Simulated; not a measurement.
# Molecular dynamics of CuSe$_{2}$O$_{5}$

Input:

```yaml
accuracy: low
crystal:
  lattice:
    - [6.178164, -2.486285, 0.0]
    - [6.178164, 2.486285, 0.0]
    - [-2.918899, 0.0, 7.275681]
  atoms:
    - { symbol: Cu, position: [0.58137195, 0.41671349, -0.05812689] }
    - { symbol: Cu, position: [0.46977002, 0.56035372, 0.49005851] }
    - { symbol: Se, position: [0.94287825, 0.76225011, 0.68375536] }
    - { symbol: Se, position: [0.21882934, 0.06314129, 0.83361093] }
    - { symbol: Se, position: [0.06405901, 0.21444022, 0.34640368] }
    - { symbol: Se, position: [0.75226251, 0.97890915, 0.18771643] }
    - { symbol: O, position: [0.13415627, 0.61810959, 0.5072262] }
    - { symbol: O, position: [0.33898771, 0.83139234, 0.95716682] }
    - { symbol: O, position: [0.82420415, 0.44693823, 0.51195289] }
    - { symbol: O, position: [0.63290763, 0.08763425, -0.01522411] }
    - { symbol: O, position: [0.17414666, 0.55520878, 0.86848224] }
    - { symbol: O, position: [0.38839172, 0.89212456, 0.63334167] }
    - { symbol: O, position: [0.06066579, 0.93790207, 0.29143562] }
    - { symbol: O, position: [0.86521896, 0.09187507, 0.756227] }
    - { symbol: O, position: [0.59159563, 0.19667895, 0.37706931] }
    - { symbol: O, position: [0.89504432, 0.34071792, 0.12854445] }
basis:
  ecutwfc: 420.0
kpoints:
  mp_grid: { grid: [2, 2, 2] }
hamiltonian:
  xc: lda
scf:
  occupations: { method: fermi_dirac, width: 0.05 }
  lower_state_search: "off"
md:
  timestep: 1.5
  n_steps: 400
  ensemble: nvt_nose_hoover
  temperature: 1950.0
  initial_velocities: maxwell_boltzmann
  seed: 602545
  nose_hoover: { tau: 50.0, chain_length: 3 }
```

Run as:

```bash
$ dft run input.yaml --threads 2 --pin off --max-ram 5120MiB --backend cpu --events-out ev --progress --plain --runs-dir out
```

It goes on from the last frame of an earlier run, with new velocities.

Output, in part (step lines):

```
md step     0: t =     0.00 fs  T =  1950.0 K  F+E_penalty+E_count = -40179.90608596 eV  E_kin = 3.780855 eV  conserved = -40176.12523100 eV  (15 SCF iters)
md step     1: t =     1.50 fs  T =  1994.3 K  F+E_penalty+E_count = -40179.99261729 eV  E_kin = 3.866756 eV  conserved = -40176.12584136 eV  (14 SCF iters)
md step     2: t =     3.00 fs  T =  2029.1 K  F+E_penalty+E_count = -40180.06092900 eV  E_kin = 3.934210 eV  conserved = -40176.12652346 eV  (14 SCF iters)
md step     3: t =     4.50 fs  T =  2049.1 K  F+E_penalty+E_count = -40180.10085770 eV  E_kin = 3.972958 eV  conserved = -40176.12724359 eV  (14 SCF iters)
md step     4: t =     6.00 fs  T =  2049.1 K  F+E_penalty+E_count = -40180.10232109 eV  E_kin = 3.972928 eV  conserved = -40176.12791822 eV  (14 SCF iters)
md step     5: t =     7.50 fs  T =  2024.7 K  F+E_penalty+E_count = -40180.05674565 eV  E_kin = 3.925686 eV  conserved = -40176.12841824 eV  (8 SCF iters)
md step     6: t =     9.00 fs  T =  1973.5 K  F+E_penalty+E_count = -40179.95911398 eV  E_kin = 3.826475 eV  conserved = -40176.12859131 eV  (5 SCF iters)
md step     7: t =    10.50 fs  T =  1896.2 K  F+E_penalty+E_count = -40179.81026221 eV  E_kin = 3.676475 eV  conserved = -40176.12830023 eV  (6 SCF iters)
[... lines left out ...]
md step   400: t =   600.00 fs  T =  2238.0 K  F+E_penalty+E_count = -40175.42724811 eV  E_kin = 4.339196 eV  conserved = -40176.11252197 eV  (14 SCF iters)
```

The steps, from the saved trajectory:

```tsv
time (fs)	T (K)	potential energy less start (eV)	conserved less start (meV/atom)
0	1950	0.000	0.00
19.5	1397	1.076	0.30
39	1459	1.117	0.16
58.5	1692	1.070	0.20
78	2267	0.926	0.17
97.5	1477	3.082	0.30
117	2548	1.597	0.07
136.5	2487	1.922	0.18
156	1755	3.216	0.51
175.5	2530	1.605	0.04
195	2271	1.799	0.11
214.5	1824	2.286	0.16
234	1524	2.659	0.17
253.5	1759	2.183	0.21
273	1373	3.029	0.22
292.5	1649	2.879	0.21
312	1574	3.897	0.32
331.5	2451	3.161	0.27
351	2461	3.536	0.61
370.5	2488	3.374	0.44
390	1833	4.323	0.51
409.5	1980	3.804	0.40
429	2637	2.196	0.13
448.5	1847	3.183	-0.04
468	1480	3.606	0.40
487.5	1784	2.815	0.16
507	1615	3.017	0.12
526.5	1409	3.471	0.19
546	1801	3.173	0.28
565.5	2465	3.076	0.41
585	2825	3.166	0.18
```

All steps were run. The conserved energy stayed within 0.97 meV per atom of its start (net change 0.79 meV per atom), so the integration is sound. A run of 0.6 ps of so small a system gives no equilibrium averages. Limits of this set-up: coarse k mesh, low accuracy level.

Mean squared displacements from the first frame to the last, about the centre of mass: Cu 1.79 Å², Se 0.56 Å², O 0.47 Å².

Last frame:

```xyz
16
Lattice="6.1782 -2.4863 0.0000 6.1782 2.4863 0.0000 -2.9189 0.0000 7.2757" Properties=species:S:1:pos:R:3
Cu 5.962 0.405 0.096
Cu 4.920 -0.343 5.047
Se 7.816 -0.211 4.527
Se -0.934 -0.318 5.688
Se 1.775 0.264 2.503
Se 10.355 0.404 1.144
O 3.040 1.328 3.446
O 3.940 0.929 6.049
O 6.600 -1.318 3.402
O 4.397 -0.637 0.026
O 1.206 1.353 6.020
O 6.158 0.869 4.561
O 5.349 1.880 1.551
O 3.838 -2.045 5.286
O 4.045 -1.357 2.602
O 7.996 -1.938 0.863
```

Time of the run: 15 min on 2 threads of AMD EPYC 9R14 (Zen 4), on a shared host, peak memory 0.85 GiB.
